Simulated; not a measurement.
# ScTaN2: from a guess to a relaxed structure, part 2 of 2

Where does this trial cell of ScTaN2 go when cell and atoms are let free?

DFT PBE, scalar-relativistic, plane waves, PAW. Earlier steps stand in the parts before.

## (4) Full relaxation

Contents of input.yaml:

```yaml
crystal:
  lattice:
    - [3.06307384, 0.0, 0.0]
    - [-1.53153692, 2.65269976, 0.0]
    - [0.0, 0.0, 10.62309742]
  atoms:
    - { symbol: Sc, position: [0.0, 0.0, 0.5] }
    - { symbol: Sc, position: [0.0, 0.0, 0.0] }
    - { symbol: Ta, position: [0.66666667, 0.33333333, 0.75] }
    - { symbol: Ta, position: [0.33333333, 0.66666667, 0.25] }
    - { symbol: "N", position: [0.66666667, 0.33333333, 0.12426188] }
    - { symbol: "N", position: [0.33333333, 0.66666667, 0.87573812] }
    - { symbol: "N", position: [0.33333333, 0.66666667, 0.62426188] }
    - { symbol: "N", position: [0.66666667, 0.33333333, 0.37573812] }
basis:
  ecutwfc: 420
kpoints:
  mp_grid: { grid: [12, 12, 4] }
hamiltonian:
  xc: pbe
scf:
  occupations: { method: gaussian, width: 0.1 }
output:
  forces: true
  stress: true
  eigenvalues: true
  write_density: true
  write_potential: true
  elf: true
  volumetric_format: npy
relax:
  adjacent_minimum: "off"
  f_tol: 0.01
  max_steps: 80
  cell: { stress_tol: 0.05 }
```

Run with:

```console
> dft run input.yaml --threads 1 --pin off --max-ram 2560MiB --backend cpu --events-out ev --progress --plain --runs-dir out
```

Log:

```text
Warning: RAYON_NUM_THREADS=1 ignored (pool sized by the plan → 1); use --threads N
Engine: dft, aarch64-unknown-linux-gnu
Pseudopotentials: kind: paw
Pseudopotential: Sc, paw, valence charge 11, recommended cutoff 420 eV (normal), Sc.paw
Pseudopotential: Ta, paw, valence charge 13, recommended cutoff 420 eV (normal), Ta.paw
Pseudopotential: N, paw, valence charge 5, recommended cutoff 420 eV (normal), N.paw
Functional definition: PBE
  parameter kappa = 0.804
  parameter beta = 0.06672455060314922
  exchange = pbe_x(kappa = kappa, mu = beta*pi^2/3)
  correlation = pbe_c(beta = beta)
Crystal: 8 atoms, lattice volume = 86.317 Å³
Basis set: ecut = 420 eV, 1703 PW (Γ), exchange–correlation on 48×48×144 points (8 copies of the dense FFT grid, shifted against one another)
Bands: 42, of which v1, the nominal top of the filled ones, is band 34 counted from 1 (33 counted from 0)
Symmetry: 24 space group operations
Space group: P63/mmc (ITA 194), of the structure as read, at distance tolerance 4.4e-5 Å
k-points: 57 of 576
Non-local potential: Sc, projectors of the file, l = 0: 3, l = 1: 2, l = 2: 3, l = 3: 1
Non-local potential: Ta, projectors of the file, l = 0: 3, l = 1: 2, l = 2: 2, l = 3: 1
Non-local potential: N, projectors of the file, l = 0: 2, l = 1: 2, l = 2: 1
PAW form: soft (Blöchl's): semilocal exchange-correlation on the pseudo side does not see the compensation charge
PAW one-centre angular grid: Sc, 590 points (default); XC on 64 Gauss nodes
PAW one-centre angular grid: Ta, 590 points (default); XC on 64 Gauss nodes
PAW one-centre angular grid: N, 110 points (default); XC on 64 Gauss nodes
Initial density: superposition of atomic densities (neutral atoms: chi_scale 0, normalization atom), corrected by the library's trained network
Initial wavefunctions: pseudopotential atomic-orbital guess
Functional: x = pbe(κ = 0.804, μ = 0.2195149727645171), c = pbe(β = 0.06672455060314922)
SCF iter   1: F=—  HF=-25685.318094 eV  |F-HF|=—  |Δ(HF+E_count)|=         —  Δρ=1.16e-2  dr2=3.70e-1  ethr=1.77e-3  ⟨swp⟩=4.6  Hψ=9266  notcnv=0
preconditioner: auto → Resta (q_TF=auto, 2.622 Å⁻¹)  ε∞=7.3  [insulator: Δε(μ)=0.276 eV  Ē_g=9.555 eV  σ=0.100 eV  W_gap=0.50  n_scr=26 (ndim 8)  ℏωp=24.0 eV  f_vac=0.000  D(μ)=0.16/eV (n_scr^D=0)  ε∞_Penn≈7.3]
SCF iter   2: F=—  HF=-25685.257664 eV  |F-HF|=—  |Δ(HF+E_count)|=   6.04e-2  Δρ=3.42e-3  dr2=1.15e-2  ethr=5.45e-4  ⟨swp⟩=2.6  Hψ=3269  notcnv=0  defer=175
preconditioner: auto → Kerker (q_TF=auto, 2.622 Å⁻¹)  [metal: Δε(μ)=0.094 eV  Ē_g=9.507 eV  σ=0.100 eV  W_gap=0.48  n_scr=26 (ndim 8)  ℏωp=24.0 eV  f_vac=0.000  D(μ)=0.14/eV (n_scr^D=0)]
SCF iter   3: F=—  HF=-25685.255951 eV  |F-HF|=—  |Δ(HF+E_count)|=   1.71e-3  Δρ=1.66e-3  dr2=1.86e-3  ethr=1.69e-5  ⟨swp⟩=2.0  Hψ=2874  notcnv=0  defer=175
SCF iter   4: F=—  HF=-25685.255935 eV  |F-HF|=—  |Δ(HF+E_count)|=   1.61e-5  Δρ=5.52e-4  dr2=2.36e-4  ethr=2.74e-6  ⟨swp⟩=2.0  Hψ=3508  notcnv=0  defer=175
SCF iter   5: F=—  HF=-25685.255902 eV  |F-HF|=—  |Δ(HF+E_count)|=   3.31e-5  Δρ=1.64e-4  dr2=2.38e-5  ethr=3.46e-7  ⟨swp⟩=2.0  Hψ=3238  notcnv=0  defer=175
SCF iter   6: F=—  HF=-25685.255842 eV  |F-HF|=—  |Δ(HF+E_count)|=   5.96e-5  Δρ=4.03e-5  dr2=1.94e-6  ethr=3.49e-8  ⟨swp⟩=2.0  Hψ=3126  notcnv=0  defer=175
SCF iter   7: F=—  HF=-25685.255842 eV  |F-HF|=—  |Δ(HF+E_count)|=   1.46e-7  Δρ=8.00e-6  dr2=1.44e-7  ethr=2.85e-9  ⟨swp⟩=2.0  Hψ=3022  notcnv=0  defer=175
SCF iter   8: F=-25685.255842 eV  HF=-25685.255842 eV  |F-HF|=4.31e-9  |Δ(HF+E_count)|=   1.28e-8  Δρ=1.78e-6  dr2=6.40e-9  ethr=1.47e-10  ⟨swp⟩=14.1  Hψ=15327  notcnv=0
SCF 1 converged in 8 iterations: F = -25685.255842 eV  dr2 = 6.40e-9
relax step   1: F+E_penalty+E_count = -25685.25584223 eV  Δ(F+E_penalty+E_count) = +0.000e0 eV  max|allowed force component| = 6.533e-2 eV/Å  Δτ_max = 0.0000 Å  P = +1.452 GPa  Ω = 86.317 Å³  (8 SCF iters, dr2 threshold 1.00e-7 eV, accepted)
Crystal: 8 atoms, lattice volume = 86.952 Å³
Initial density: handed on by an earlier stage of this run
Initial wavefunctions: those handed on with the density
iter 1 solved again at ethr=5.34e-6 eV; its pass at ethr=3.10e-3 eV (dr2=3.63e-3 eV) is discarded
SCF iter   1: F=—  HF=-25685.249198 eV  |F-HF|=—  |Δ(HF+E_count)|=         —  Δρ=1.76e-3  dr2=3.54e-3  ethr=5.34e-6  ⟨swp⟩=1.8  Hψ=12190  notcnv=0
preconditioner: auto → Kerker (q_TF=auto, 2.619 Å⁻¹)  [metal: Δε(μ)=0.089 eV  Ē_g=9.445 eV  σ=0.100 eV  W_gap=0.46  n_scr=26 (ndim 8)  ℏωp=23.9 eV  f_vac=0.000  D(μ)=0.16/eV (n_scr^D=0)]
SCF iter   2: F=—  HF=-25685.248655 eV  |F-HF|=—  |Δ(HF+E_count)|=   5.43e-4  Δρ=8.38e-4  dr2=9.20e-4  ethr=5.21e-6  ⟨swp⟩=2.0  Hψ=2885  notcnv=0
SCF iter   3: F=—  HF=-25685.248502 eV  |F-HF|=—  |Δ(HF+E_count)|=   1.53e-4  Δρ=3.61e-4  dr2=1.78e-4  ethr=1.35e-6  ⟨swp⟩=1.9  Hψ=2768  notcnv=0
SCF iter   4: F=—  HF=-25685.248415 eV  |F-HF|=—  |Δ(HF+E_count)|=   8.72e-5  Δρ=8.40e-5  dr2=7.12e-6  ethr=2.62e-7  ⟨swp⟩=2.0  Hψ=3165  notcnv=0
SCF iter   5: F=-25685.248414 eV  HF=-25685.248414 eV  |F-HF|=2.14e-7  |Δ(HF+E_count)|=   8.62e-7  Δρ=2.62e-5  dr2=5.59e-7  ethr=1.18e-9  ⟨swp⟩=10.0  Hψ=18541  notcnv=0
SCF 2 converged in 5 iterations: F = -25685.248414 eV  dr2 = 5.59e-7
relax step   2: F+E_penalty+E_count = -25685.24841417 eV  Δ(F+E_penalty+E_count) = +7.428e-3 eV  max|allowed force component| = 2.289e-2 eV/Å  Δτ_max = 0.0025 Å  P = -0.573 GPa  Ω = 86.952 Å³  energy of the carried Pulay correction = -1.821e-3 eV  (5 SCF iters, dr2 threshold 8.00e-7 eV, rejected (line search))
Crystal: 8 atoms, lattice volume = 86.718 Å³
iter 1 solved again at ethr=2.35e-6 eV; its pass at ethr=3.10e-3 eV (dr2=1.60e-3 eV) is discarded
SCF iter   1: F=—  HF=-25685.258557 eV  |F-HF|=—  |Δ(HF+E_count)|=         —  Δρ=1.05e-3  dr2=1.66e-3  ethr=2.35e-6  ⟨swp⟩=2.7  Hψ=12063  notcnv=0
preconditioner: auto → Kerker (q_TF=auto, 2.620 Å⁻¹)  [metal: Δε(μ)=0.092 eV  Ē_g=9.477 eV  σ=0.100 eV  W_gap=0.47  n_scr=26 (ndim 8)  ℏωp=23.9 eV  f_vac=0.000  D(μ)=0.15/eV (n_scr^D=0)]
SCF iter   2: F=—  HF=-25685.258341 eV  |F-HF|=—  |Δ(HF+E_count)|=   2.16e-4  Δρ=5.58e-4  dr2=4.83e-4  ethr=2.35e-6  ⟨swp⟩=1.4  Hψ=2445  notcnv=0
SCF iter   3: F=—  HF=-25685.258250 eV  |F-HF|=—  |Δ(HF+E_count)|=   9.07e-5  Δρ=2.58e-4  dr2=8.49e-5  ethr=7.11e-7  ⟨swp⟩=2.0  Hψ=3074  notcnv=0
SCF iter   4: F=—  HF=-25685.258170 eV  |F-HF|=—  |Δ(HF+E_count)|=   7.99e-5  Δρ=5.81e-5  dr2=3.86e-6  ethr=1.25e-7  ⟨swp⟩=2.0  Hψ=3399  notcnv=0
SCF iter   5: F=—  HF=-25685.258176 eV  |F-HF|=—  |Δ(HF+E_count)|=   5.92e-6  Δρ=2.03e-5  dr2=2.81e-7  ethr=5.68e-9  ⟨swp⟩=2.0  Hψ=3114  notcnv=0
SCF iter   6: F=—  HF=-25685.258176 eV  |F-HF|=—  |Δ(HF+E_count)|=   1.53e-9  Δρ=4.00e-6  dr2=2.10e-8  ethr=4.14e-10  ⟨swp⟩=2.9  Hψ=4251  notcnv=0
SCF iter   7: F=—  HF=-25685.258176 eV  |F-HF|=—  |Δ(HF+E_count)|=   1.60e-9  Δρ=8.71e-7  dr2=7.27e-10  ethr=3.09e-11  ⟨swp⟩=2.0  Hψ=2932  notcnv=0
SCF iter   8: F=-25685.258176 eV  HF=-25685.258176 eV  |F-HF|=2.18e-11  |Δ(HF+E_count)|=  2.18e-11  Δρ=2.50e-7  dr2=4.94e-11  ethr=1.00e-12  ⟨swp⟩=7.7  Hψ=12271  notcnv=0
SCF 3 converged in 8 iterations: F = -25685.258176 eV  dr2 = 4.94e-11
relax step   3: F+E_penalty+E_count = -25685.25817635 eV  Δ(F+E_penalty+E_count) = -2.334e-3 eV  max|allowed force component| = 2.123e-2 eV/Å  Δτ_max = 0.0018 Å  P = +0.170 GPa  Ω = 86.718 Å³  energy of the carried Pulay correction = -1.153e-3 eV  (8 SCF iters, accepted)
[... 8 lines left out ...]
relax step   4: F+E_penalty+E_count = -25685.25799684 eV  Δ(F+E_penalty+E_count) = +1.795e-4 eV  max|allowed force component| = 4.790e-2 eV/Å  Δτ_max = 0.0032 Å  P = +0.173 GPa  Ω = 86.738 Å³  energy of the carried Pulay correction = -1.210e-3 eV  (4 SCF iters, dr2 threshold 2.31e-7 eV, rejected (line search))
[... 11 lines left out ...]
relax step   5: F+E_penalty+E_count = -25685.25813885 eV  Δ(F+E_penalty+E_count) = +3.751e-5 eV  max|allowed force component| = 6.634e-3 eV/Å  Δτ_max = 0.0008 Å  P = +0.042 GPa  Ω = 86.763 Å³  energy of the carried Pulay correction = -1.281e-3 eV  (7 SCF iters, accepted)
[... 8 lines left out ...]
relax step   6: F+E_penalty+E_count = -25685.25810471 eV  Δ(F+E_penalty+E_count) = +3.414e-5 eV  max|allowed force component| = 7.579e-5 eV/Å  Δτ_max = 0.0004 Å  P = -0.000 GPa  Ω = 86.778 Å³  energy of the carried Pulay correction = -1.325e-3 eV  (4 SCF iters, dr2 threshold 2.47e-8 eV, accepted)
Initial wavefunctions: pseudopotential atomic-orbital guess (no wavefunctions were taken with the density)
iter 1 solved again at ethr=2.20e-8 eV; its pass at ethr=3.10e-3 eV (dr2=1.50e-5 eV) is discarded
SCF iter   1: F=—  HF=-25685.259462 eV  |F-HF|=—  |Δ(HF+E_count)|=         —  Δρ=8.25e-5  dr2=2.55e-7  ethr=2.20e-8  ⟨swp⟩=3.9  Hψ=16381  notcnv=0
SCF iter   2: F=—  HF=-25685.259412 eV  |F-HF|=—  |Δ(HF+E_count)|=   5.03e-5  Δρ=4.18e-5  dr2=5.94e-8  ethr=3.75e-10  ⟨swp⟩=2.0  Hψ=3402  notcnv=0
SCF iter   3: F=—  HF=-25685.259416 eV  |F-HF|=—  |Δ(HF+E_count)|=   4.05e-6  Δρ=8.89e-6  dr2=4.03e-9  ethr=8.74e-11  ⟨swp⟩=2.0  Hψ=2967  notcnv=0
SCF iter   4: F=-25685.259416 eV  HF=-25685.259416 eV  |F-HF|=5.31e-10  |Δ(HF+E_count)|=   1.72e-7  Δρ=5.98e-7  dr2=5.83e-11  ethr=1.00e-12  ⟨swp⟩=6.5  Hψ=13199  notcnv=0
SCF 7 converged in 4 iterations: F = -25685.259416 eV  dr2 = 5.83e-11
relax step   7: F+E_penalty+E_count = -25685.25941584 eV  Δ(F+E_penalty+E_count) = -1.311e-3 eV  max|allowed force component| = 3.580e-5 eV/Å  Δτ_max = 0.0000 Å  P = +0.023 GPa  Ω = 86.778 Å³  stress off target by 2.83e-2 GPa  SCF on the basis re-selected at this cell (its energy is not comparable with the rows above)  (4 SCF iters)
basis re-selected at this cell: Δ(F+E_penalty+E_count) = -1.311e-3 eV, ΔP = +0.024 GPa vs the last step (what re-selecting the basis moved, of the pressure what is left beyond the Pulay correction that the steps carried, after the strain that the cell walked since its last selection, with what the two solves' SCF thresholds leave and, on support functions, any second-order correction that the steps lacked; it is no measure of the basis error at this ecutwfc). This SCF's stress stands 2.83e-2 GPa from its target on what of the cell is left free (relax.cell.stress_tol is 5.00e-2 GPa) and its largest allowed force component is 3.58e-5 eV/Å (relax.f_tol is 1.00e-2 eV/Å): within both
SCF converged after 4 iterations
Free energy (F): -25685.259416 eV
Harris-Foulkes:  -25685.259416 eV  (|F-HF|=5.31e-10)
Internal energy: -25685.258676 eV  (E = F + TS)
E sigma→0 (E₀):  -25685.259046 eV
Entropy (-TS):   -0.000739 eV (-0.092 meV/atom)
Fermi energy:    17.922126 eV
--- Per-component energies (eV) ---
  E_band       = -286.589539
  E_kinetic    = 1790.864523
  E_local      = -2750.276349  (includes V_loc(G=0)·N_el)
  E_nonlocal   = 370.016695
  E_hartree    = 909.779620
  E_xc         = -894.601211
  E_vxc        = -983.849991  (∫ρ·V_xc dr)
  E_paw        = -19212.047790  (= ΣΔE_a)
  E_vpaw       = -532.904416  (= ΣTr[D̂ρ^β])
  E_aug_tail   = 0.000660  (compensation charges beyond the density's cutoff)
  E_ewald      = -5898.994824
  E_smearing   = -0.000739  (= −TS)
  E_closure    = 0.000000  (closes the sum)
  Σ components = -25685.259416   (vs F -25685.259416, Δ=0.00e0)
--- Forces (eV/Å), atoms counted from 1 ---
  atom   1  Sc    -0.00000000     0.00000000     0.00000000
  atom   2  Sc    -0.00000000    -0.00000000     0.00000000
  atom   3  Ta     0.00000000     0.00000000    -0.00000000
  atom   4  Ta    -0.00000000    -0.00000000     0.00000000
  atom   5  N      0.00000000    -0.00000000     0.00003580
  atom   6  N     -0.00000000     0.00000000    -0.00003580
  atom   7  N     -0.00000000     0.00000000     0.00003580
  atom   8  N     -0.00000000    -0.00000000    -0.00003580
  max |Σ_I F_I| component: 6.48e-17 eV/Å
--- Stress (GPa, compression-positive) ---
        0.028340       0.000000       0.000000
        0.000000       0.028340       0.000000
        0.000000       0.000000       0.012685
  P = ⅓ Tr σ = 0.0231 GPa (0.231 kbar)
--- Band table (eV; the first three rows and the last of 57) ---
  k-point 0: bands = ["-50.9815", "-50.9815", "-32.0288", "-32.0283", "-17.6894", "-17.6771", "-17.2051", "-17.2051", "-17.2051", "-17.2051", "-10.8869", "-10.8449", "-10.4010", "-10.4010", "-10.4009", "-10.4009", "0.6682", "1.4636", "2.1900", "3.2675", "9.4282", "11.2117", "12.6244", "12.7185", "12.7185", "13.4102", "13.4102", "13.4614", "13.4614", "14.4951", "14.4951", "15.6521", "17.0062", "18.1164", "18.1164", "18.2138", "18.9601", "18.9601", "19.5431", "19.7317", "20.0090", "20.0090"]
  k-point 1: bands = ["-50.9815", "-50.9815", "-32.0288", "-32.0284", "-17.6876", "-17.6789", "-17.2051", "-17.2051", "-17.2051", "-17.2051", "-10.8807", "-10.8511", "-10.4010", "-10.4010", "-10.4009", "-10.4009", "0.7431", "1.2581", "2.4326", "3.1464", "9.6062", "10.7581", "12.7678", "12.7678", "13.1394", "13.1394", "13.1807", "13.7738", "13.7738", "14.3852", "14.3852", "15.1164", "17.3554", "18.1111", "18.2985", "18.2985", "19.0685", "19.0685", "19.4369", "19.4369", "19.6027", "19.7309"]
  k-point 2: bands = ["-50.9815", "-50.9815", "-32.0286", "-32.0286", "-17.6833", "-17.6833", "-17.2051", "-17.2051", "-17.2051", "-17.2051", "-10.8659", "-10.8659", "-10.4009", "-10.4009", "-10.4009", "-10.4009", "0.9556", "0.9556", "2.8301", "2.8301", "10.0924", "10.0924", "12.9118", "12.9118", "12.9118", "12.9118", "14.1124", "14.1124", "14.1124", "14.1124", "14.1526", "14.1526", "17.8150", "17.8150", "18.7766", "18.7766", "18.7766", "18.7766", "19.4023", "19.4023", "19.4023", "19.4023"]
  k-point 56: bands = ["-50.9335", "-50.9335", "-31.9206", "-31.9206", "-17.7169", "-17.7169", "-17.6412", "-17.6412", "-17.5215", "-17.5215", "-10.8747", "-10.8747", "-10.8673", "-10.8673", "-10.6646", "-10.6646", "2.6466", "2.6466", "2.6940", "2.6940", "10.8704", "10.8704", "11.0903", "11.0903", "12.0228", "12.0228", "12.6144", "12.6144", "12.7541", "12.7541", "13.4815", "13.4815", "17.3668", "17.3668", "19.3085", "19.3085", "19.8773", "19.8773", "20.7551", "20.7551", "20.9326", "20.9326"]
--- Relaxed structure (6 steps of the walk, 4 accepted, 1 SCFs on fresh bases) ---
  F+E_penalty+E_count = -25685.25941584 eV   max|allowed force component| = 3.580e-5 eV/Å   (the final SCF, on the basis selected at the relaxed cell)
  cell:  # Å, volume = 86.7784 Å³
    - [3.0722436272938105, -3.559599261857676e-33, 1.5573246770627337e-34]
    - [-1.5361218136469053, 2.6606410278512906, 1.437030721637537e-34]
    - [5.400983659024222e-34, 8.873044582682647e-34, 10.616213464033917]
  atoms:
    - { symbol: Sc, position: [2.3140439077270324e-34, 2.5098958067449825e-35, 0.5] }
    - { symbol: Sc, position: [2.3641098611838194e-34, 2.9258484074861454e-35, -1.0206083307155668e-20] }
    - { symbol: Ta, position: [0.6666666666666666, 0.3333333333333333, 0.75] }
    - { symbol: Ta, position: [0.3333333333333333, 0.6666666666666666, 0.25] }
    - { symbol: N, position: [0.6666666666666666, 0.3333333333333333, 0.1245411914705893] }
    - { symbol: N, position: [0.3333333333333333, 0.6666666666666666, 0.8754588085294106] }
    - { symbol: N, position: [0.3333333333333333, 0.6666666666666666, 0.6245411914705894] }
    - { symbol: N, position: [0.6666666666666666, 0.3333333333333333, 0.37545880852941077] }
```

Wall time 97 s (1 thread of Arm Neoverse V2, shared host); peak memory 0.48 GiB.

Step by step:

```csv
step,E - E(step 1) (eV/cell),largest force component (eV/Å),pressure (GPa),volume (Å³)
1,0.0000,0.0653,1.45,86.32
2,0.0074,0.0229,-0.57,86.95
3,-0.0023,0.0212,0.17,86.72
4,-0.0022,0.0479,0.17,86.74
5,-0.0023,0.0066,0.04,86.76
6,-0.0023,0.0001,0.00,86.78
7,-0.0036,0.0000,0.02,86.78
```

Step 1 is the start. Step 7 repeats the geometry before it on a plane-wave basis chosen anew for that cell, so its energy need not be comparable with the rows above. Steps 2, 4 were tried and not accepted.

|  | before | after | change |
| --- | --- | --- | --- |
| a (Å) | 3.063 | 3.072 | +0.3 % |
| b (Å) | 3.063 | 3.072 | +0.3 % |
| c (Å) | 10.623 | 10.616 | -0.1 % |
| volume (Å³/atom) | 10.79 | 10.85 | +0.5 % |
| shortest distance (Å) | 2.207 | 2.212 | +0.2 % |
| space group (0.01 Å) | P6_3/mmc | P6_3/mmc | same |

The run keeps the 24 symmetry operations of the start, so it could not have lowered the symmetry.

Density in a lattice plane of the grid's cell (edges 3.07 and 10.62 Å, at 0.333 of the third edge), which holds Ta and N.

Values in e/Å³, 12 rows by 6 columns:
```
0.31 0.47 0.32 0.16 0.13 0.16
0.37 0.45 0.38 0.54 1.07 0.54
0.55 0.26 0.63 4.00 3.60 3.89
0.37 0.45 0.38 0.54 1.07 0.54
0.31 0.47 0.32 0.16 0.13 0.16
0.35 0.71 0.33 0.16 0.18 0.17
0.31 0.18 0.32 1.26 2.62 1.28
0.37 0.23 0.38 1.25 2.47 1.27
0.55 1.12 0.63 0.28 0.26 0.28
0.37 0.23 0.38 1.25 2.47 1.27
0.31 0.18 0.32 1.26 2.62 1.28
0.35 0.71 0.33 0.16 0.18 0.17
```
Columns run along the first of these edges and rows up along the second, over one cell in 6 and 12 even steps from the bottom left corner. Atoms in the plane (fractional): Ta at (0.67, 0.75), N at (0.67, 0.12), N at (0.67, 0.38).

ELF in the same plane.

Ten even steps from ' ' (0.08) to '@' (0.83):
```
  ..        
++**++::..::
++##++..::..
..--..##%%**
::::::%%  %%
..--..##%%**
++##++..::..
++**++::..::
  ..        
..--    --  
      ##@@##
++  ++@@==@@
++  ++@@==@@
......**%%**
::++::  ..  
......**%%**
++  ++@@==@@
++  ++@@==@@
      ##@@##
..--    --  
```
Columns run along the first of these edges and rows up along the second, over one cell in 6 and 20 even steps from the bottom left corner. Atoms in the plane (fractional): Ta at (0.67, 0.75), N at (0.67, 0.12), N at (0.67, 0.38).

Both are smooth fields of the valence electrons: close to the nuclei they are not physical.

The highest ELF values outside the cores: 0.85 beside N, off the lines to its neighbours, 0.7 Å from N; 0.82 in the shell around N, 0.6 Å from N; 0.71 between the atoms, 1.8 Å from Ta.

## (5) Variant: mp_grid.grid [18, 18, 6]

Contents of input.yaml:

```yaml
crystal:
  lattice:
    - [3.0722436273, 0.0, 0.0]
    - [-1.5361218136, 2.6606410279, 0.0]
    - [0.0, 0.0, 10.616213464]
  atoms:
    - { symbol: Sc, position: [0.0, 0.0, 0.5] }
    - { symbol: Sc, position: [0.0, 0.0, 0.0] }
    - { symbol: Ta, position: [0.6666666667, 0.3333333333, 0.75] }
    - { symbol: Ta, position: [0.3333333333, 0.6666666667, 0.25] }
    - { symbol: "N", position: [0.6666666667, 0.3333333333, 0.1245411915] }
    - { symbol: "N", position: [0.3333333333, 0.6666666667, 0.8754588085] }
    - { symbol: "N", position: [0.3333333333, 0.6666666667, 0.6245411915] }
    - { symbol: "N", position: [0.6666666667, 0.3333333333, 0.3754588085] }
basis:
  ecutwfc: 420
kpoints:
  mp_grid: { grid: [18, 18, 6] }
hamiltonian:
  xc: pbe
scf:
  occupations: { method: gaussian, width: 0.1 }
output:
  forces: true
  eigenvalues: true
  stress: true
```

Run with:

```console
> dft run input.yaml --threads 1 --pin off --max-ram 2560MiB --backend cpu --events-out ev --progress --plain --runs-dir out
```

Log (excerpt; [...] marks lines left out):

```text
Warning: RAYON_NUM_THREADS=1 ignored (pool sized by the plan → 1); use --threads N
[...]
Pseudopotentials: kind: paw
Pseudopotential: Sc, paw, valence charge 11, recommended cutoff 420 eV (normal), Sc.paw
Pseudopotential: Ta, paw, valence charge 13, recommended cutoff 420 eV (normal), Ta.paw
Pseudopotential: N, paw, valence charge 5, recommended cutoff 420 eV (normal), N.paw
Functional definition: PBE
[...]
Crystal: 8 atoms, lattice volume = 86.778 Å³
[...]
  atom   5  N      0.00000000     0.00000000    -0.00989001
  atom   6  N      0.00000000    -0.00000000     0.00989001
  atom   7  N      0.00000000    -0.00000000    -0.00989001
  atom   8  N     -0.00000000     0.00000000     0.00989001
[...]
--- Stress (GPa, compression-positive) ---
        0.048411      -0.000000       0.000000
       -0.000000       0.048411       0.000000
        0.000000       0.000000      -0.008126
  P = ⅓ Tr σ = 0.0296 GPa (0.296 kbar)
--- Band table (eV; the first three rows and the last of 148) ---
[...]
```

Wall time 30 s (1 thread of Arm Neoverse V2, shared host); peak memory 0.63 GiB.

```tsv
run	ending	energy change	pressure (GPa)	gap (eV)	force (eV/Å)	cycles	time
step 4	converged	0	0.0	0.00	0.00	-	97 s
variant	converged	0.0 meV/atom	0.0	0.00	0.01	7	30 s
```

Changing the k-point mesh leaves the energy as it was (0.0 meV/atom).

## (6) Outcome

What follows sums up all 2 parts. Changes of volume or cell count from the first structure of part 1.

| quantity | value |
| --- | --- |
| symmetry at the end (tolerance 0.05 Å) | space group P6_3/mmc (No. 194) |
| conventional cell | a = 3.072 Å, b = 3.072 Å, c = 10.616 Å, α = 90.00°, β = 90.00°, γ = 120.00° |
| volume | 10.85 Å³/atom |
| energy over the elements (uncorrected; H, N, O, F and Cl as molecules) | -1.64 eV/atom |
| gap on the mesh | none (metal) |

In words: The space group P6_3/mmc (No. 194) is kept, and the volume per atom grows by 0.5 % from the first guess. A negative formation energy is needed for stability but isn't enough; other structures and compounds were not set against it here. No finished test with a distortion of lower symmetry is shown, so the end may be a saddle point. Spin-orbit coupling is left out for Ta. Other magnetic orders were not searched.
